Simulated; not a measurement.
# ZrH₂ (singlet): inputs that go wrong

2 inputs are run for ZrH₂ (singlet) as typed; the log has to tell whether the result can be used and what must change.

Method: the settings change from run to run; program: unnamed code, Gaussian basis.

23 further runs of the same task are left out: 9 for a known fault of the program, 6 that didn't finish, 8 set aside as unsound or not needed. Runs told in other sessions of the task aren't counted.

## (1) What is computed

The geometry is a PBE0/def2-TZVP stationary point (not a proven minimum) of the parent state, kept for this charge and spin. No spin-orbit coupling is included. Elements past krypton take def2 core potentials.

3 atoms, charge 0, spin multiplicity 1.

Atoms are counted from 1 here; the program's logs count them from 0.

Bond lengths: Zr1–H2 1.963 Å, Zr1–H3 1.963 Å. Angles: H2–Zr1–H3 180.0°.

## (2) Input 1

in.yaml

```yaml
crystal:
  periodic: [false, false, false]
  atoms:
    - {symbol: Zr, position_ang: [0.000000, 0.000000, 0.000000]}
    - {symbol: H, position_ang: [0.000000, 0.000000, -1.963300]}
    - {symbol: H, position_ang: [0.000000, 0.000000, 1.963300]}
basis:
  gaussian: {orbitals: def2-SVP}
correlation: {active_space: {ras: {orbitals: [3, 0, 34], electrons: 3, max_holes: 2, max_particles: 2}, fixed_orbitals: true}}
output: {forces: true}
```

On the command line:

```
$ dft run in.yaml --threads 1 --pin off --events-out ev --progress --plain --max-ram 2393MiB
```

Output:

```text
Functional definition: HF
  name "HF"
  cite "Fock, Z. Phys. 61, 126 (1930) doi:10.1007/BF01340294"
  parent pbe
  exchange = exact_x
  correlation = 0
436 factors; integrals over basis functions are off by at most 1.5e-3 eV
mean field evaluation 1: about -1291.6670 eV, gradient 1.8e1 eV
mean field evaluation 2: about -1291.6690 eV, gradient 1.8e1 eV
mean field evaluation 4: about -1293.3984 eV, gradient 1.7e0 eV
mean field evaluation 8: about -1293.4315 eV, gradient 3.8e-2 eV
mean field evaluation 16: about -1293.1503 eV, gradient 4.9e-1 eV
mean field evaluation 32: about -1291.8173 eV, gradient 6.8e-1 eV
mean field -1293.43151138 eV, -47.5327313239 hartree, gradient 2.6e-6 eV, S^2 0.000000; 6 other end points of the search recorded, 0 dependent functions left out
reference -1293.43151138 eV, -47.5327313239 hartree; 7, 7 occupied and 34, 34 virtual orbitals, 436 factors
Error: 3 electrons in 37 orbitals form no window around the highest filled level of the reference
```

It took 0.33 s on 1 thread of Arm Neoverse V1, shared host.

**Diagnosis.** The run stopped with an error. The electron count of the restricted space is wrong. Fix: count the correlated electrons again.

## (3) Input 2

in.yaml

```yaml
crystal:
  periodic: [false, false, false]
  atoms:
    - {symbol: Zr, position_ang: [0.000000, 0.000000, 0.000000]}
    - {symbol: H, position_ang: [0.000000, 0.000000, -1.963300]}
    - {symbol: H, position_ang: [0.000000, 0.000000, 1.963300]}
basis:
  gaussian: {orbitals: def2-TZVP}
correlation: {method: sc_nevpt2, electrons: outside_noble_gas, active_space: {window: {electrons: 2, orbitals: 2}, places: [1, 2]}}
```

The command is unchanged.

Output:

```text
Error: invalid value for `correlation.active_space`: name one of window, places and ras
```

Run time: 0.03 s. Hardware: 1 thread of Arm Neoverse V1, shared host.

**Diagnosis.** The run was refused. The active space is defined twice. Cure: keep one definition.

## (4) How the runs ended

```
input                  level                ended                                                cause    time
    1          CISD/def2-SVP  stopped by an error  the electron count of the restricted space is wrong  0.33 s
    2  NEVPT2(2,2)/def2-TZVP              refused                    the active space is defined twice  0.03 s
```

1 stopped by an error, 1 refused.
